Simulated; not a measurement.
# FGeH₃OSi: a spread of methods and bases

Aim: run FGeH₃OSi under a spread of inputs, and see what each costs and gives.

Computed with an electronic-structure code, Gaussian basis. Level: the settings change from run to run.

### Step 1. The molecule

The structure was relaxed beforehand with PBE0-D4 in a triple-zeta def2 set.

SMILES `[F][GeH]1[O][SiH2]1`, 7 atoms, charge 0, spin multiplicity 1.

Atoms are counted from 1 here; the program's logs count them from 0.

Bond lengths: F1–Ge2 1.737 Å, Ge2–O3 1.871 Å, Ge2–Si4 2.260 Å, Ge2–H5 1.533 Å, O3–Si4 1.651 Å, Si4–H6 1.482 Å, Si4–H7 1.483 Å. Angles: F1–Ge2–O3 107.3°, F1–Ge2–Si4 118.6°, F1–Ge2–H5 104.7°, O3–Ge2–Si4 45.9°, O3–Ge2–H5 109.8°, Si4–Ge2–H5 134.4°, Ge2–O3–Si4 79.6°, Ge2–Si4–O3 54.5°, Ge2–Si4–H6 121.0°, Ge2–Si4–H7 123.3°, O3–Si4–H6 117.8°, O3–Si4–H7 117.6°, H6–Si4–H7 111.2°.

As a file:

```xyz
7
FGeH3OSi
F    -1.02272   -1.98982    0.93764
Ge   -0.14770   -1.09087   -0.26419
O    -0.94654    0.59662   -0.38806
Si    0.52730    1.00804    0.23237
H    -0.36854   -1.86701   -1.56755
H     0.57902    1.48027    1.63594
H     1.44038    1.79476   -0.63186
```

### Step 2. wPBEh/def2-mTZVP

The input, in.yaml:

```yaml
crystal:
  periodic: [false, false, false]
  atoms:
    - {symbol: F, position_ang: [-1.022720, -1.989825, 0.937641]}
    - {symbol: Ge, position_ang: [-0.147701, -1.090872, -0.264188]}
    - {symbol: O, position_ang: [-0.946541, 0.596624, -0.388060]}
    - {symbol: Si, position_ang: [0.527304, 1.008044, 0.232367]}
    - {symbol: H, position_ang: [-0.368544, -1.867005, -1.567546]}
    - {symbol: H, position_ang: [0.579019, 1.480271, 1.635944]}
    - {symbol: H, position_ang: [1.440381, 1.794764, -0.631859]}
basis:
  gaussian: {orbitals: def2-mTZVP}
hamiltonian: {xc: {name: wPBEh}}
```

Command:

```bash
> dft run in.yaml --threads 2 --pin off --events-out ev --progress --plain --max-ram 4352MiB
```

Log:

```text
Functional definition: wPBEh
  name "wPBEh"
  cite "Heyd, Scuseria & Ernzerhof, J. Chem. Phys. 118, 8207 (2003) doi:10.1063/1.1564060"
  cite "Krukau, Vydrov, Izmaylov & Scuseria, J. Chem. Phys. 125, 224106 (2006) doi:10.1063/1.2404663"
  cite "Heyd & Scuseria, J. Chem. Phys. 120, 7274 (2004) doi:10.1063/1.1668634"
  cite "Ernzerhof & Perdew, J. Chem. Phys. 109, 3313 (1998) doi:10.1063/1.476928"
  cite "Perdew, Burke & Ernzerhof, Phys. Rev. Lett. 77, 3865 (1996) doi:10.1103/PhysRevLett.77.3865"
  parent pbe
  parameter a = 0.25
  parameter omega = 0.11/bohr
  exchange = wpbe_x - a*pbe_x_sr(omega) + a*exact_x_sr(omega)
  correlation = pbe_c
1039 factors; their error is unknown
104 factors; integrals over basis functions are off by at most 4.3e-7 eV
mean field evaluation 1: about -69188.9463 eV, gradient 7.0e1 eV
mean field evaluation 2: about -69129.5527 eV, gradient 1.7e2 eV
mean field evaluation 4: about -69196.1133 eV, gradient 2.0e1 eV
mean field evaluation 8: about -69196.7170 eV, gradient 2.0e-1 eV
mean field evaluation 16: about -69197.0017 eV, gradient 9.3e-5 eV
mean field -69197.00165207 eV, -2542.9429073013 hartree, gradient 2.1e-5 eV, S^2 0.000000; 0 other end points of the search recorded, 0 dependent functions left out
reference -69197.00168984 eV, -2542.9429086891 hartree; 33, 33 occupied and 77, 77 virtual orbitals, 1039 factors
Total energy: -69197.00168984 eV, -2542.9429086891 hartree
```

It took 2.4 s on 2 threads of Arm Neoverse V1, shared host; peak memory 0.25 GiB.

### Step 3. revPBE0/cc-pVDZ

Set apart from the defaults: charge -1, multiplicity 2, coordinates scaled by 1.05.

The input, in.yaml:

```yaml
crystal:
  periodic: [false, false, false]
  atoms:
    - {symbol: F, position_ang: [-1.073856, -2.089316, 0.984523]}
    - {symbol: Ge, position_ang: [-0.155086, -1.145416, -0.277397]}
    - {symbol: O, position_ang: [-0.993868, 0.626455, -0.407463]}
    - {symbol: Si, position_ang: [0.553669, 1.058446, 0.243985]}
    - {symbol: H, position_ang: [-0.386972, -1.960355, -1.645923]}
    - {symbol: H, position_ang: [0.607970, 1.554284, 1.717741]}
    - {symbol: H, position_ang: [1.512400, 1.884502, -0.663452]}
basis:
  gaussian: {orbitals: cc-pVDZ}
total_charge: -1
magnetization: {spin_polarized: true, initial_magnetization: 1}
hamiltonian: {xc: {name: revPBE0}}
```

The command is unchanged.

Log, shortened:

```text
Functional definition: revPBE0
  name "revPBE0"
  cite "Zhang & Yang, Phys. Rev. Lett. 80, 890 (1998) doi:10.1103/PhysRevLett.80.890"
  cite "Adamo & Barone, J. Chem. Phys. 110, 6158 (1999) doi:10.1063/1.478522"
  cite "Perdew, Burke & Ernzerhof, Phys. Rev. Lett. 77, 3865 (1996) doi:10.1103/PhysRevLett.77.3865"
[...]
896 factors; integrals over basis functions are off by at most 1.1e-3 eV
[...]
mean field -69200.73939014 eV, -2543.0802666417 hartree, gradient 5.3e-5 eV, S^2 0.764032; 0 other end points of the search recorded, 0 dependent functions left out
reference -69200.73942538 eV, -2543.0802679368 hartree; 34, 33 occupied and 54, 55 virtual orbitals, 896 factors
Total energy: -69200.73942538 eV, -2543.0802679368 hartree
```

Wall time 3.8 s (2 threads of Arm Neoverse V1, shared host); peak memory 0.26 GiB.

⟨S²⟩ 0.764.

### Step 4. revPBE/6-31G*

Options: multiplicity 3, restricted open-shell orbitals, the search for lower states set to light.

The input, in.yaml:

```yaml
crystal:
  periodic: [false, false, false]
  atoms:
    - {symbol: F, position_ang: [-1.022720, -1.989825, 0.937641]}
    - {symbol: Ge, position_ang: [-0.147701, -1.090872, -0.264188]}
    - {symbol: O, position_ang: [-0.946541, 0.596624, -0.388060]}
    - {symbol: Si, position_ang: [0.527304, 1.008044, 0.232367]}
    - {symbol: H, position_ang: [-0.368544, -1.867005, -1.567546]}
    - {symbol: H, position_ang: [0.579019, 1.480271, 1.635944]}
    - {symbol: H, position_ang: [1.440381, 1.794764, -0.631859]}
basis:
  gaussian: {orbitals: "6-31G*"}
magnetization: {spin_polarized: false, initial_magnetization: 2}
hamiltonian: {xc: {name: revPBE}}
scf: {lower_state_search: light}
```

Same command.

Log:

```text
Functional definition: revPBE
  name "revPBE"
  cite "Zhang & Yang, Phys. Rev. Lett. 80, 890 (1998) doi:10.1103/PhysRevLett.80.890"
  cite "Perdew, Burke & Ernzerhof, Phys. Rev. Lett. 77, 3865 (1996) doi:10.1103/PhysRevLett.77.3865"
  parameter kappa = 1.245
  parameter beta = 0.06672455060314922
  exchange = pbe_x(kappa = kappa, mu = beta*pi^2/3)
  correlation = pbe_c(beta = beta)
960 factors; their error is unknown
mean field evaluation 1: about -69183.7179 eV, gradient 6.1e1 eV
mean field evaluation 2: about -69109.9262 eV, gradient 1.7e2 eV
mean field evaluation 4: about -69189.4756 eV, gradient 2.1e1 eV
mean field evaluation 8: about -69190.3210 eV, gradient 2.0e-1 eV
mean field evaluation 16: about -69190.2652 eV, gradient 6.4e-4 eV
mean field evaluation 32: about -69190.0630 eV, gradient 6.1e0 eV
mean field -69190.26521108 eV, -2542.6953476609 hartree, gradient 5.1e-5 eV, S^2 2.000000; 3 other end points of the search recorded, 0 dependent functions left out
reference -69190.26526683 eV, -2542.6953497098 hartree; 34, 32 occupied and 56, 58 virtual orbitals, 960 factors
Total energy: -69190.26526683 eV, -2542.6953497098 hartree
```

Run time: 4.2 s. Hardware: 2 threads of Arm Neoverse V1, shared host.

### Step 5. PBE0/pcseg-2

Set apart from the defaults: multiplicity 3, D3(BJ) with three-body dispersion.

Changes to in.yaml since step 4:

```diff
@@ -11,5 +11,4 @@
 basis:
-  gaussian: {orbitals: "6-31G*"}
-magnetization: {spin_polarized: false, initial_magnetization: 2}
-hamiltonian: {xc: {name: revPBE}}
-scf: {lower_state_search: light}
+  gaussian: {orbitals: pcseg-2}
+magnetization: {spin_polarized: true, initial_magnetization: 2}
+hamiltonian: {xc: {name: PBE0}, dispersion: d3bjatm}
```

Same command.

Log:

```text
Functional definition: PBE0
  name "PBE0"
  cite "Adamo & Barone, J. Chem. Phys. 110, 6158 (1999) doi:10.1063/1.478522"
  cite "Perdew, Burke & Ernzerhof, Phys. Rev. Lett. 77, 3865 (1996) doi:10.1103/PhysRevLett.77.3865"
  parent pbe
  parameter a = 0.25
  parameter kappa = 0.804
  parameter beta = 0.06672455060314922
  exchange = (1 - a)*pbe_x(kappa = kappa, mu = beta*pi^2/3) + a*exact_x
  correlation = pbe_c(beta = beta)
1155 factors; their error is unknown
mean field evaluation 1: about -69187.4012 eV, gradient 4.4e1 eV
mean field evaluation 2: about -69153.1717 eV, gradient 1.0e2 eV
mean field evaluation 4: about -69193.8642 eV, gradient 1.1e1 eV
mean field evaluation 8: about -69194.2349 eV, gradient 2.1e-1 eV
mean field evaluation 16: about -69194.5050 eV, gradient 3.0e-3 eV
mean field -69194.50503445 eV, -2542.8511582961 hartree, gradient 1.9e-5 eV, S^2 2.008046; 2 other end points of the search recorded, 0 dependent functions left out
reference -69194.50507649 eV, -2542.8511598410 hartree; 34, 32 occupied and 145, 147 virtual orbitals, 1155 factors
Total energy: -69194.62282750 eV, -2542.8554871106 hartree
```

Wall time 9.5 s (2 threads of Arm Neoverse V1, shared host); peak memory 0.58 GiB.

⟨S²⟩ 2.008.

### Step 6. r2SCANh/def2-TZVPD

This run has relativity set to none, high accuracy.

Changes to in.yaml since step 5:

```diff
@@ -11,4 +11,5 @@
 basis:
-  gaussian: {orbitals: pcseg-2}
-magnetization: {spin_polarized: true, initial_magnetization: 2}
-hamiltonian: {xc: {name: PBE0}, dispersion: d3bjatm}
+  gaussian: {orbitals: def2-TZVPD}
+hamiltonian: {xc: {name: r2SCANh}, pseudopotentials: {relativity: none}}
+accuracy: high
+output: {forces: true}
```

The command is unchanged.

Log, shortened:

```text
Functional definition: r2SCANh
  name "r2SCANh"
  cite "Bursch, Neugebauer, Ehlert & Grimme, J. Chem. Phys. 156, 134105 (2022) doi:10.1063/5.0086040"
  cite "Furness, Kaplan, Ning, Perdew & Sun, J. Phys. Chem. Lett. 11, 8208 (2020) doi:10.1021/acs.jpclett.0c02405"
  cite "Furness, Kaplan, Ning, Perdew & Sun, J. Phys. Chem. Lett. 11, 9248 (2020) doi:10.1021/acs.jpclett.0c03077"
  parent r2scan
[...]
3305 factors; integrals over basis functions are off by at most 4.6e-9 eV
[...]
mean field -69208.73505385 eV, -2543.3741018635 hartree, gradient 4.4e-8 eV, S^2 0.000000; 0 other end points of the search recorded, 0 dependent functions left out
[...]
reference -69208.73505500 eV, -2543.3741019056 hartree; 33, 33 occupied and 171, 171 virtual orbitals, 3305 factors
Total energy: -69208.73505500 eV, -2543.3741019056 hartree
Atom 0 at    -1.022720    -1.989825     0.937641 Å, force     0.028062     0.074577    -0.080752 eV/Å
Atom 1 at    -0.147701    -1.090872    -0.264188 Å, force     0.010118    -0.062429     0.005500 eV/Å
Atom 2 at    -0.946541     0.596624    -0.388060 Å, force     0.033796    -0.031558     0.020447 eV/Å
Atom 3 at     0.527304     1.008044     0.232367 Å, force     0.003141     0.018630     0.010239 eV/Å
Atom 4 at    -0.368544    -1.867005    -1.567546 Å, force    -0.022222     0.045222     0.068938 eV/Å
Atom 5 at     0.579019     1.480271     1.635944 Å, force    -0.009644    -0.016342    -0.058434 eV/Å
Atom 6 at     1.440381     1.794764    -0.631859 Å, force    -0.043251    -0.028101     0.034062 eV/Å
Dipole moment:     0.523501     0.188810    -0.183537 e Å
```

Run time: 40 s. Hardware: 2 threads of Arm Neoverse V1, shared host; peak memory 1.2 GiB.

Largest force 0.113 eV/Å, dipole 2.81 D.

### Step 7. SPW92/ANO-RCC-VTZP

Set apart from the defaults: atoms shaken by 0.08 Å, a grid of angular degree 47, the search for lower states set to light.

The input, in.yaml:

```yaml
crystal:
  periodic: [false, false, false]
  atoms:
    - {symbol: F, position_ang: [-1.057129, -1.928847, 0.958732]}
    - {symbol: Ge, position_ang: [-0.025453, -1.113112, -0.419217]}
    - {symbol: O, position_ang: [-1.081538, 0.639983, -0.360839]}
    - {symbol: Si, position_ang: [0.482947, 0.937168, 0.004105]}
    - {symbol: H, position_ang: [-0.170678, -2.018803, -1.625107]}
    - {symbol: H, position_ang: [0.534573, 1.562181, 1.687586]}
    - {symbol: H, position_ang: [1.439845, 1.744001, -0.666125]}
basis:
  gaussian: {orbitals: ANO-RCC-VTZP, final_grid: {core_spheres: 20, valence_spheres: 16, degree: 47}}
hamiltonian: {xc: {name: SPW92}}
scf: {lower_state_search: light}
```

Same command.

Log:

```text
Functional definition: SPW92
  name "SPW92"
  cite "Dirac, Proc. Camb. Phil. Soc. 26, 376 (1930) doi:10.1017/S0305004100016108"
  cite "Slater, Phys. Rev. 81, 385 (1951) doi:10.1103/PhysRev.81.385"
  cite "Perdew & Wang, Phys. Rev. B 45, 13244 (1992) doi:10.1103/PhysRevB.45.13244"
  exchange = slater_x
  correlation = pw_c
1390 factors; their error is unknown
mean field evaluation 1: about -69660.5271 eV, gradient 8.1e1 eV
mean field evaluation 2: about -69468.8499 eV, gradient 2.4e2 eV
mean field evaluation 4: about -69666.1473 eV, gradient 5.7e1 eV
mean field evaluation 8: about -69671.6378 eV, gradient 5.2e-1 eV
mean field evaluation 16: about -69671.5996 eV, gradient 6.5e-5 eV
mean field -69671.59958307 eV, -2560.3840595716 hartree, gradient 7.7e-5 eV, S^2 0.000000; 0 other end points of the search recorded, 0 dependent functions left out
reference -69671.59964959 eV, -2560.3840620162 hartree; 33, 33 occupied and 146, 146 virtual orbitals, 1390 factors
Total energy: -69671.59964959 eV, -2560.3840620162 hartree
Relativity: scalar
```

Wall time 4.8 s (2 threads of Arm Neoverse V1, shared host); peak memory 0.31 GiB.

### Step 8. PBEsol/def2-SVP

Set apart from the defaults: multiplicity 3, a grid of angular degree 23, D3(BJ) with three-body dispersion.

The input, in.yaml:

```yaml
crystal:
  periodic: [false, false, false]
  atoms:
    - {symbol: F, position_ang: [-1.022720, -1.989825, 0.937641]}
    - {symbol: Ge, position_ang: [-0.147701, -1.090872, -0.264188]}
    - {symbol: O, position_ang: [-0.946541, 0.596624, -0.388060]}
    - {symbol: Si, position_ang: [0.527304, 1.008044, 0.232367]}
    - {symbol: H, position_ang: [-0.368544, -1.867005, -1.567546]}
    - {symbol: H, position_ang: [0.579019, 1.480271, 1.635944]}
    - {symbol: H, position_ang: [1.440381, 1.794764, -0.631859]}
basis:
  gaussian: {orbitals: def2-SVP, final_grid: {core_spheres: 8, valence_spheres: 7, degree: 23}}
magnetization: {spin_polarized: true, initial_magnetization: 2}
hamiltonian: {xc: {name: PBEsol}, dispersion: d3bjatm}
```

Launched as before.

Log:

```text
Functional definition: PBEsol
  name "PBEsol"
  cite "Perdew et al., Phys. Rev. Lett. 100, 136406 (2008) doi:10.1103/PhysRevLett.100.136406"
  cite "Perdew, Burke & Ernzerhof, Phys. Rev. Lett. 77, 3865 (1996) doi:10.1103/PhysRevLett.77.3865"
  parent pbesol
  exchange = pbesol_x
  correlation = pbesol_c
1012 factors; their error is unknown
mean field evaluation 1: about -69098.9808 eV, gradient 4.3e1 eV
mean field evaluation 2: about -69031.7423 eV, gradient 1.2e2 eV
mean field evaluation 4: about -69103.9442 eV, gradient 1.9e1 eV
mean field evaluation 8: about -69105.2436 eV, gradient 8.3e-2 eV
mean field evaluation 16: about -69105.1667 eV, gradient 8.1e-5 eV
mean field -69105.16673661 eV, -2539.5680364060 hartree, gradient 1.2e-5 eV, S^2 2.003649; 3 other end points of the search recorded, 0 dependent functions left out
reference -69105.16676764 eV, -2539.5680375463 hartree; 34, 32 occupied and 59, 61 virtual orbitals, 1012 factors
Total energy: -69105.22185864 eV, -2539.5700621031 hartree
```

It took 2.3 s on 2 threads of Arm Neoverse V1, shared host.

⟨S²⟩ 2.004.

### Step 9. BLYP/aug-cc-pVDZ

Set apart from the defaults: a point charge of 0.50 e beside it, high accuracy.

Changes to in.yaml since step 8:

```diff
@@ -11,4 +11,5 @@
 basis:
-  gaussian: {orbitals: def2-SVP, final_grid: {core_spheres: 8, valence_spheres: 7, degree: 23}}
-magnetization: {spin_polarized: true, initial_magnetization: 2}
-hamiltonian: {xc: {name: PBEsol}, dispersion: d3bjatm}
+  gaussian: {orbitals: aug-cc-pVDZ, point_charges: [{charge: 0.50, position_ang: [5.484, -0.816, 0.376]}]}
+hamiltonian: {xc: {name: BLYP}}
+accuracy: high
+output: {forces: true}
```

Launched as before.

Log, shortened:

```text
Functional definition: BLYP
  name "BLYP"
  cite "Becke, Phys. Rev. A 38, 3098 (1988) doi:10.1103/PhysRevA.38.3098"
  cite "Lee, Yang & Parr, Phys. Rev. B 37, 785 (1988) doi:10.1103/PhysRevB.37.785"
[...]
2738 factors; integrals over basis functions are off by at most 4.4e-9 eV
[...]
mean field -69210.01008366 eV, -2543.4209583447 hartree, gradient 8.1e-9 eV, S^2 0.000000; 0 other end points of the search recorded, 0 dependent functions left out
[...]
reference -69210.01015490 eV, -2543.4209609628 hartree; 33, 33 occupied and 103, 103 virtual orbitals, 2738 factors
Total energy: -69210.01015490 eV, -2543.4209609628 hartree
Atom 0 at    -1.022720    -1.989825     0.937641 Å, force    -0.714330    -0.771376     1.050873 eV/Å
Atom 1 at    -0.147701    -1.090872    -0.264188 Å, force     0.962118    -0.643442    -0.840169 eV/Å
Atom 2 at    -0.946541     0.596624    -0.388060 Å, force    -2.031273     0.375810    -0.803121 eV/Å
Atom 3 at     0.527304     1.008044     0.232367 Å, force     1.568731     0.921793     0.776428 eV/Å
Atom 4 at    -0.368544    -1.867005    -1.567546 Å, force    -0.063799    -0.138693    -0.291386 eV/Å
Atom 5 at     0.579019     1.480271     1.635944 Å, force     0.031320     0.086455     0.306844 eV/Å
Atom 6 at     1.440381     1.794764    -0.631859 Å, force     0.236104     0.178875    -0.204011 eV/Å
Dipole moment:     0.393224     0.191696    -0.185581 e Å
```

Run time: 15 s. Hardware: 2 threads of Arm Neoverse V1, shared host; peak memory 0.48 GiB.

Largest force 2.216 eV/Å, dipole 2.28 D.

### Step 10. CAM-B3LYP/STO-3G

This run has relativity set to none.

Changes to in.yaml since step 9:

```diff
@@ -11,5 +11,4 @@
 basis:
-  gaussian: {orbitals: aug-cc-pVDZ, point_charges: [{charge: 0.50, position_ang: [5.484, -0.816, 0.376]}]}
-hamiltonian: {xc: {name: BLYP}}
-accuracy: high
+  gaussian: {orbitals: STO-3G}
+hamiltonian: {xc: {name: CAM-B3LYP}, pseudopotentials: {relativity: none}}
 output: {forces: true}
```

Same command.

Log, shortened:

```text
Functional definition: CAM-B3LYP
  name "CAM-B3LYP"
  cite "Yanai, Tew & Handy, Chem. Phys. Lett. 393, 51 (2004) doi:10.1016/j.cplett.2004.06.011"
  cite "Iikura, Tsuneda, Yanai & Hirao, J. Chem. Phys. 115, 3540 (2001) doi:10.1063/1.1383587"
  cite "Becke, Phys. Rev. A 38, 3098 (1988) doi:10.1103/PhysRevA.38.3098"
  cite "Lee, Yang & Parr, Phys. Rev. B 37, 785 (1988) doi:10.1103/PhysRevB.37.785"
  cite "Vosko, Wilk & Nusair, Can. J. Phys. 58, 1200 (1980) doi:10.1139/p80-159"
[...]
  # Exact exchange under (alpha + beta erf(omega r))/r, Becke's under what is left of 1/r.
[...]
467 factors; integrals over basis functions are off by at most 2.6e-5 eV
166 factors; integrals over basis functions are off by at most 1.9e-6 eV
[...]
mean field -68395.46601698 eV, -2513.4870160122 hartree, gradient 8.9e-6 eV, S^2 0.000000; 0 other end points of the search recorded, 0 dependent functions left out
[...]
reference -68395.46609320 eV, -2513.4870188129 hartree; 33, 33 occupied and 7, 7 virtual orbitals, 467 factors
Total energy: -68395.46609320 eV, -2513.4870188129 hartree
Atom 0 at    -1.022720    -1.989825     0.937641 Å, force     0.472232     0.769081    -0.760657 eV/Å
Atom 1 at    -0.147701    -1.090872    -0.264188 Å, force    -0.368653     0.712333    -0.836225 eV/Å
Atom 2 at    -0.946541     0.596624    -0.388060 Å, force    -2.597010    -1.444975    -0.958028 eV/Å
Atom 3 at     0.527304     1.008044     0.232367 Å, force     2.583853    -0.733943     0.831648 eV/Å
Atom 4 at    -0.368544    -1.867005    -1.567546 Å, force     0.408527     1.328388     1.975616 eV/Å
Atom 5 at     0.579019     1.480271     1.635944 Å, force     0.020425    -0.188504    -0.829344 eV/Å
Atom 6 at     1.440381     1.794764    -0.631859 Å, force    -0.519374    -0.442379     0.576990 eV/Å
Dipole moment:     0.411775     0.117067     0.000177 e Å
```

Run time: 1.1 s. Hardware: 2 threads of Arm Neoverse V1, shared host.

Largest force 3.123 eV/Å, dipole 2.06 D.

### Step 11. All runs side by side

```tsv
level	charge	multiplicity	geometry	functions	energy (eV)	time
wPBEh/def2-mTZVP	0	1	relaxed	110	-69197.002	2.4 s
revPBE0/cc-pVDZ	-1	2	scaled	88	-69200.739	3.8 s
revPBE/6-31G*	0	3	relaxed	90	-69190.265	4.2 s
PBE0/pcseg-2	0	3	relaxed	179	-69194.623	9.5 s
r2SCANh/def2-TZVPD	0	1	relaxed	204	-69208.735	40 s
SPW92/ANO-RCC-VTZP	0	1	shaken	179	-69671.600	4.8 s
PBEsol/def2-SVP	0	3	relaxed	93	-69105.222	2.3 s
BLYP/aug-cc-pVDZ	0	1	relaxed, point charge	136	-69210.010	15 s
CAM-B3LYP/STO-3G	0	1	relaxed	40	-68395.466	1.1 s
```

### Step 12. Summary of results

```
                                         quantity                     value
                                             runs                         9
                                         quickest   CAM-B3LYP/STO-3G, 1.1 s
                                          slowest  r2SCANh/def2-TZVPD, 40 s
spread of total energies, same state and geometry                  813.3 eV
                  dipole, same state and geometry            2.06 to 2.81 D
```

In words: Run time spans a factor of 36, from CAM-B3LYP/STO-3G to r2SCANh/def2-TZVPD. The jobs differ in tasks and options as well as level. At the PBE0-D4/def2-TZVP geometry and in the same state, runs without warnings or point charges leave forces up to 3.12 eV/Å (CAM-B3LYP/STO-3G).
